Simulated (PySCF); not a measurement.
# LiAt: the SCF solver's settings, part 3 of 4

PySCF 2.14.0; each run moves one setting of the base script, with the edits that it forces. Earlier steps stand in the parts before.

## (5) Second-order solver on

Variant 3 changes second-order solver: off → on.

Contents of input.py:

```python
from pyscf import gto, dft
from pyscf.geomopt.geometric_solver import optimize

mol = gto.M(
    atom='Li 0 0 0; At 0 0 2.52',
    basis='def2-svpd',
    ecp={'At': 'def2-svpd'},
    charge=0,
    spin=0,
    verbose=4,
)
mf = dft.RKS(mol, xc='pw91')
mf = mf.newton()
mf.kernel()
g = mf.nuc_grad_method()
g.grid_response = True
mol_eq = optimize(g.as_scanner(), maxsteps=30)
print('optimised geometry (angstrom)')
print(mol_eq.tostring('raw'))
print('orbital energies (hartree):', mf.mo_energy[..., max(0, mol.nelec[1]-3):mol.nelec[0]+3].round(4))
```

The run is started by

```
$ OMP_NUM_THREADS=1 python input.py
```

The log of the run:

```text
[... 20 set-up lines left out, the same as in an earlier log ...]
******** <class 'pyscf.soscf.newton_ah.SecondOrderRKS'> ********
method = SecondOrderRKS
[... 30 set-up lines left out, the same as in an earlier log ...]
******** <class 'pyscf.dft.rks.RKS'> Newton solver flags ********
SCF tol = 1e-09
conv_tol_grad = None
max. SCF cycles = 50
[... 2 set-up lines left out, the same as in an earlier log ...]
max_cycle_inner = 12
max_stepsize = 0.05
ah_start_tol = 1e+09
ah_level_shift = 0
ah_conv_tol = 1e-12
ah_lindep = 1e-14
ah_start_cycle = 1
ah_max_cycle = 40
ah_grad_trust_region = 2.5
kf_interval = 4
kf_trust_region = 5
canonicalization = True
Set conv_tol_grad to 3.16228e-05
[... 2 set-up lines left out, the same as in an earlier log ...]
  HOMO = -1.13128750931556  LUMO = -0.515136425576879  gap/eV = 16.76632
Initial guess E= -268.7762813277  |g|= 2.45852
macro= 0  E= -270.029314449476  delta_E= -1.25303  |g|= 1.26453  3 KF 15 JK
macro= 1  E= -270.173686850516  delta_E= -0.144372  |g|= 0.0390444  4 KF 13 JK
macro= 2  E= -270.173853796366  delta_E= -0.000166946  |g|= 8.95642e-05  3 KF 12 JK
macro= 3  E= -270.173853796366  delta_E= 0  |g|= 9.96429e-06  1 KF 2 JK
Canonicalize SCF orbitals
macro X = 4  E=-270.173853796366  |g|= 9.96429e-06  total 12 KF 47 JK
converged SCF energy = -270.173853796366
Create scanner for <class 'pyscf.grad.rks.Gradients'>
Create scanner for <class 'pyscf.soscf.newton_ah.SecondOrderRKS'>
input.py

Current date and time:

#|     Arguments passed to driver run_optimizer():      |#
logIni                    <dir>
maxiter                   30
----------------------------------------------------------
Custom engine selected.
Bonds will be generated from interatomic distances less than 1.20 times sum of covalent radii
6 internal coordinates being used (instead of 6 Cartesians)
Internal coordinate system (atoms numbered from 1):
Distance 1-2
Translation-X 1-2
Translation-Y 1-2
Translation-Z 1-2
Rotation-A 1-2
Rotation-B 1-2
Rotation-C 1-2
> ===== Optimization Info: ====
> Job type: Energy minimization
> Maximum number of optimization cycles: 30
> Initial / maximum trust radius (Angstrom): 0.100 / 0.300
> Convergence Criteria:
> Will converge when all 5 criteria are reached:
>  |Delta-E| < 1.00e-06
>  RMS-Grad  < 3.00e-04
>  Max-Grad  < 4.50e-04
>  RMS-Disp  < 1.20e-03
>  Max-Disp  < 1.80e-03
> === End Optimization Info ===

Geometry optimization cycle 1
Cartesian coordinates (Angstrom)
 Atom        New coordinates             dX        dY        dZ
  Li   0.000000   0.000000   0.000000    0.000000  0.000000  0.000000
  At   0.000000   0.000000   2.520000    0.000000  0.000000  0.000000

WARN: Mole.unit (angstrom) is changed to Bohr

New geometry
   1 Li     0.000000000000   0.000000000000   0.000000000000 AA    0.000000000000   0.000000000000   0.000000000000 Bohr
   2 At     0.000000000000   0.000000000000   2.520000000000 AA    0.000000000000   0.000000000000   4.762109833904 Bohr

******** <class 'pyscf.scf.hf.SecondOrderRKS_Scanner'> ********
method = SecondOrderRKS_Scanner
initial guess = minao
damping factor = 0
level_shift factor = 0
DIIS = <class 'pyscf.scf.diis.CDIIS'>
diis_start_cycle = 1
diis_space = 8
diis_damp = 0
SCF conv_tol = 1e-09
SCF conv_tol_grad = None
SCF max_cycles = 50
direct_scf = True
direct_scf_tol = 1e-13
XC library pyscf.dft.libxc version 7.0.0
    S. Lehtola, C. Steigemann, M. J.T. Oliveira, and M. A.L. Marques.,  SoftwareX 7, 1–5 (2018)
XC functionals = pw91
    J. P. Perdew. In P. Ziesche and H. Eschrig, editors, Proceedings of the 75. WE-Heraeus-Seminar and 21st Annual International Symposium on Electronic Structure of Solids, 11. Berlin, 1991. Akademie Verlag.
    J. P. Perdew, J. A. Chevary, S. H. Vosko, K. A. Jackson, M. R. Pederson, D. J. Singh, and C. Fiolhais.,  Phys. Rev. B 46, 6671 (1992)
    J. P. Perdew, J. A. Chevary, S. H. Vosko, K. A. Jackson, M. R. Pederson, D. J. Singh, and C. Fiolhais.,  Phys. Rev. B 48, 4978 (1993)
    J. P. Perdew. In P. Ziesche and H. Eschrig, editors, Proceedings of the 75. WE-Heraeus-Seminar and 21st Annual International Symposium on Electronic Structure of Solids, 11. Berlin, 1991. Akademie Verlag.
    J. P. Perdew, J. A. Chevary, S. H. Vosko, K. A. Jackson, M. R. Pederson, D. J. Singh, and C. Fiolhais.,  Phys. Rev. B 46, 6671 (1992)
    J. P. Perdew, J. A. Chevary, S. H. Vosko, K. A. Jackson, M. R. Pederson, D. J. Singh, and C. Fiolhais.,  Phys. Rev. B 48, 4978 (1993)
radial grids:
    Treutler-Ahlrichs [JCP 102, 346 (1995); DOI:10.1063/1.469408] (M4) radial grids

becke partition: Becke, JCP 88, 2547 (1988); DOI:10.1063/1.454033
pruning grids: <function nwchem_prune>
grids dens level: 3
symmetrized grids: False
atomic radii adjust function: <function treutler_atomic_radii_adjust>
small_rho_cutoff = 0
******** <class 'pyscf.dft.rks.RKS'> Newton solver flags ********
SCF tol = 1e-09
conv_tol_grad = None
max. SCF cycles = 50
direct_scf = True
direct_scf_tol = 1e-13
max_cycle_inner = 12
max_stepsize = 0.05
ah_start_tol = 1e+09
ah_level_shift = 0
ah_conv_tol = 1e-12
ah_lindep = 1e-14
ah_start_cycle = 1
ah_max_cycle = 40
ah_grad_trust_region = 2.5
kf_interval = 4
kf_trust_region = 5
canonicalization = True
Set conv_tol_grad to 3.16228e-05
tot grids = 37736
  HOMO = -0.186935218458413  LUMO = -0.0860184758537663  gap/eV = 2.74608
Initial guess E= -270.173853796376  |g|= 4.23402e-07
macro= 0  E= -270.173853796376  delta_E= 2.27374e-13  |g|= 4.23402e-07  1 KF 2 JK
Canonicalize SCF orbitals
macro X = 1  E=-270.173853796376  |g|= 4.23402e-07  total 2 KF 4 JK
converged SCF energy = -270.173853796376

******** <class 'pyscf.grad.rhf.Gradients_Scanner'> for <class 'pyscf.scf.hf.SecondOrderRKS_Scanner'> ********
unit = Eh/Bohr
grid_response = True
--------------- SecondOrderRKS_Scanner gradients ---------------
         x                y                z
0 Li     0.0000000000     0.0000000000    -0.0030844069
1 At    -0.0000000000    -0.0000000000     0.0030844069
----------------------------------------------
cycle 1: E = -270.173853796  dE = -270.174  norm(grad) = 0.00436201
Step    0 : Gradient = 3.084e-03/3.084e-03 (rms/max) Energy = -270.1738537964
Hessian Eigenvalues: 5.00000e-02 5.00000e-02 5.00000e-02 ... 5.00000e-02 5.00000e-02 5.09765e-02

Geometry optimization cycle 2
Cartesian coordinates (Angstrom)
 Atom        New coordinates             dX        dY        dZ
  Li  -0.000000  -0.000000   0.016009   -0.000000 -0.000000  0.016009
  At   0.000000   0.000000   2.503991    0.000000  0.000000 -0.016009
New geometry
   1 Li    -0.000000000000  -0.000000000000   0.016009320609 AA   -0.000000000000  -0.000000000000   0.030253231391 Bohr
   2 At     0.000000000000   0.000000000000   2.503990679391 AA    0.000000000000   0.000000000000   4.731856602513 Bohr

******** <class 'pyscf.scf.hf.SecondOrderRKS_Scanner'> ********
method = SecondOrderRKS_Scanner
initial guess = minao
damping factor = 0
level_shift factor = 0
DIIS = <class 'pyscf.scf.diis.CDIIS'>
diis_start_cycle = 1
diis_space = 8
diis_damp = 0
SCF conv_tol = 1e-09
SCF conv_tol_grad = None
SCF max_cycles = 50
direct_scf = True
direct_scf_tol = 1e-13
XC library pyscf.dft.libxc version 7.0.0
    S. Lehtola, C. Steigemann, M. J.T. Oliveira, and M. A.L. Marques.,  SoftwareX 7, 1–5 (2018)
XC functionals = pw91
    J. P. Perdew. In P. Ziesche and H. Eschrig, editors, Proceedings of the 75. WE-Heraeus-Seminar and 21st Annual International Symposium on Electronic Structure of Solids, 11. Berlin, 1991. Akademie Verlag.
    J. P. Perdew, J. A. Chevary, S. H. Vosko, K. A. Jackson, M. R. Pederson, D. J. Singh, and C. Fiolhais.,  Phys. Rev. B 46, 6671 (1992)
    J. P. Perdew, J. A. Chevary, S. H. Vosko, K. A. Jackson, M. R. Pederson, D. J. Singh, and C. Fiolhais.,  Phys. Rev. B 48, 4978 (1993)
    J. P. Perdew. In P. Ziesche and H. Eschrig, editors, Proceedings of the 75. WE-Heraeus-Seminar and 21st Annual International Symposium on Electronic Structure of Solids, 11. Berlin, 1991. Akademie Verlag.
    J. P. Perdew, J. A. Chevary, S. H. Vosko, K. A. Jackson, M. R. Pederson, D. J. Singh, and C. Fiolhais.,  Phys. Rev. B 46, 6671 (1992)
    J. P. Perdew, J. A. Chevary, S. H. Vosko, K. A. Jackson, M. R. Pederson, D. J. Singh, and C. Fiolhais.,  Phys. Rev. B 48, 4978 (1993)
radial grids:
    Treutler-Ahlrichs [JCP 102, 346 (1995); DOI:10.1063/1.469408] (M4) radial grids

becke partition: Becke, JCP 88, 2547 (1988); DOI:10.1063/1.454033
pruning grids: <function nwchem_prune>
grids dens level: 3
symmetrized grids: False
atomic radii adjust function: <function treutler_atomic_radii_adjust>
small_rho_cutoff = 0
******** <class 'pyscf.dft.rks.RKS'> Newton solver flags ********
SCF tol = 1e-09
conv_tol_grad = None
max. SCF cycles = 50
direct_scf = True
direct_scf_tol = 1e-13
max_cycle_inner = 12
max_stepsize = 0.05
ah_start_tol = 1e+09
ah_level_shift = 0
ah_conv_tol = 1e-12
ah_lindep = 1e-14
ah_start_cycle = 1
ah_max_cycle = 40
ah_grad_trust_region = 2.5
kf_interval = 4
kf_trust_region = 5
canonicalization = True
Set conv_tol_grad to 3.16228e-05
tot grids = 37736
  HOMO = -0.187026854647554  LUMO = -0.0844346460215171  gap/eV = 2.79168
Initial guess E= -270.173949573191  |g|= 0.00154618
macro= 0  E= -270.173950578096  delta_E= -1.0049e-06  |g|= 6.27541e-05  2 KF 7 JK
macro= 1  E= -270.173950578096  delta_E= 2.84217e-13  |g|= 1.27142e-06  1 KF 2 JK
Canonicalize SCF orbitals
macro X = 2  E=-270.173950578096  |g|= 1.27142e-06  total 4 KF 12 JK
converged SCF energy = -270.173950578096

******** <class 'pyscf.grad.rhf.Gradients_Scanner'> for <class 'pyscf.scf.hf.SecondOrderRKS_Scanner'> ********
unit = Eh/Bohr
grid_response = True
--------------- SecondOrderRKS_Scanner gradients ---------------
         x                y                z
0 Li     0.0000000000     0.0000000000    -0.0000453853
1 At    -0.0000000000    -0.0000000000     0.0000453853
----------------------------------------------
cycle 2: E = -270.173950578  dE = -9.67817e-05  norm(grad) = 6.41845e-05
Step    1 : Displace = 1.601e-02/1.601e-02 (rms/max) Trust = 1.000e-01 (=) Grad = 4.539e-05/4.539e-05 (rms/max) E (change) = -270.1739505781 (-9.678e-05) Quality = 1.037
Hessian Eigenvalues: 5.00000e-02 5.00000e-02 5.00000e-02 ... 5.00000e-02 5.00000e-02 5.02264e-02

Geometry optimization cycle 3
Cartesian coordinates (Angstrom)
 Atom        New coordinates             dX        dY        dZ
  Li  -0.000000  -0.000000   0.016248   -0.000000 -0.000000  0.000239
  At   0.000000   0.000000   2.503752    0.000000  0.000000 -0.000239
New geometry
   1 Li    -0.000000000000  -0.000000000000   0.016248406736 AA   -0.000000000000  -0.000000000000   0.030705038691 Bohr
   2 At     0.000000000000   0.000000000000   2.503751593265 AA    0.000000000000   0.000000000000   4.731404795213 Bohr

******** <class 'pyscf.scf.hf.SecondOrderRKS_Scanner'> ********
method = SecondOrderRKS_Scanner
initial guess = minao
damping factor = 0
level_shift factor = 0
DIIS = <class 'pyscf.scf.diis.CDIIS'>
diis_start_cycle = 1
diis_space = 8
diis_damp = 0
SCF conv_tol = 1e-09
SCF conv_tol_grad = None
SCF max_cycles = 50
direct_scf = True
direct_scf_tol = 1e-13
XC library pyscf.dft.libxc version 7.0.0
    S. Lehtola, C. Steigemann, M. J.T. Oliveira, and M. A.L. Marques.,  SoftwareX 7, 1–5 (2018)
XC functionals = pw91
    J. P. Perdew. In P. Ziesche and H. Eschrig, editors, Proceedings of the 75. WE-Heraeus-Seminar and 21st Annual International Symposium on Electronic Structure of Solids, 11. Berlin, 1991. Akademie Verlag.
    J. P. Perdew, J. A. Chevary, S. H. Vosko, K. A. Jackson, M. R. Pederson, D. J. Singh, and C. Fiolhais.,  Phys. Rev. B 46, 6671 (1992)
    J. P. Perdew, J. A. Chevary, S. H. Vosko, K. A. Jackson, M. R. Pederson, D. J. Singh, and C. Fiolhais.,  Phys. Rev. B 48, 4978 (1993)
    J. P. Perdew. In P. Ziesche and H. Eschrig, editors, Proceedings of the 75. WE-Heraeus-Seminar and 21st Annual International Symposium on Electronic Structure of Solids, 11. Berlin, 1991. Akademie Verlag.
    J. P. Perdew, J. A. Chevary, S. H. Vosko, K. A. Jackson, M. R. Pederson, D. J. Singh, and C. Fiolhais.,  Phys. Rev. B 46, 6671 (1992)
    J. P. Perdew, J. A. Chevary, S. H. Vosko, K. A. Jackson, M. R. Pederson, D. J. Singh, and C. Fiolhais.,  Phys. Rev. B 48, 4978 (1993)
radial grids:
    Treutler-Ahlrichs [JCP 102, 346 (1995); DOI:10.1063/1.469408] (M4) radial grids

becke partition: Becke, JCP 88, 2547 (1988); DOI:10.1063/1.454033
pruning grids: <function nwchem_prune>
grids dens level: 3
symmetrized grids: False
atomic radii adjust function: <function treutler_atomic_radii_adjust>
small_rho_cutoff = 0
******** <class 'pyscf.dft.rks.RKS'> Newton solver flags ********
SCF tol = 1e-09
conv_tol_grad = None
max. SCF cycles = 50
direct_scf = True
direct_scf_tol = 1e-13
max_cycle_inner = 12
max_stepsize = 0.05
ah_start_tol = 1e+09
ah_level_shift = 0
ah_conv_tol = 1e-12
ah_lindep = 1e-14
ah_start_cycle = 1
ah_max_cycle = 40
ah_grad_trust_region = 2.5
kf_interval = 4
kf_trust_region = 5
canonicalization = True
Set conv_tol_grad to 3.16228e-05
tot grids = 37736
  HOMO = -0.188004298884428  LUMO = -0.085165909387916  gap/eV = 2.79838
Initial guess E= -270.173950601541  |g|= 2.30982e-05
macro= 0  E= -270.173950601754  delta_E= -2.13106e-10  |g|= 2.30982e-05  1 KF 3 JK
Canonicalize SCF orbitals
macro X = 1  E=-270.173950601754  |g|= 2.30982e-05  total 2 KF 5 JK
converged SCF energy = -270.173950601754

******** <class 'pyscf.grad.rhf.Gradients_Scanner'> for <class 'pyscf.scf.hf.SecondOrderRKS_Scanner'> ********
unit = Eh/Bohr
grid_response = True
--------------- SecondOrderRKS_Scanner gradients ---------------
         x                y                z
0 Li    -0.0000000000     0.0000000000     0.0000025875
1 At     0.0000000000    -0.0000000000    -0.0000025875
----------------------------------------------
cycle 3: E = -270.173950602  dE = -2.36583e-08  norm(grad) = 3.65923e-06
Step    2 : Displace = 2.391e-04/2.391e-04 (rms/max) Trust = 1.414e-01 (+) Grad = 2.587e-06/2.587e-06 (rms/max) E (change) = -270.1739506018 (-2.366e-08) Quality = 1.154
Hessian Eigenvalues: 5.00000e-02 5.00000e-02 5.00000e-02 ... 5.00000e-02 5.00000e-02 5.02264e-02
Converged! =D

    #| If this code has benefited your research, please support us by citing: |#
    #| Wang, L.-P.; Song, C.C. (2016) "Geometry optimization made simple with |#
    #| translation and rotation coordinates", J. Chem, Phys. 144, 214108.     |#
    #|                                     |#
optimised geometry (angstrom)
Li         -0.00000000       -0.00000000        0.01624841
At          0.00000000        0.00000000        2.50375159
orbital energies (hartree): [-0.217  -0.1869 -0.1869 -0.086  -0.0254 -0.0254]
```

Wall time 10 s (1 thread of Arm Neoverse V1, shared host).

This run: at the starting geometry E(SCF) = -270.173854 Eh (no change), 4 macro-iterations, optimised bond 2.488 Å in 3 steps; the optimisation lowers the energy by 0.003 eV.

The steps of the relaxation:

```csv
step,energy from step 1 (hartree)
1,0.000000
2,-0.000097
3,-0.000097
```

The bond:

```csv
bond,before (Å),after (Å),change (Å)
Li1–At2,2.520,2.488,-0.032
```

[end of part 3 of 4]
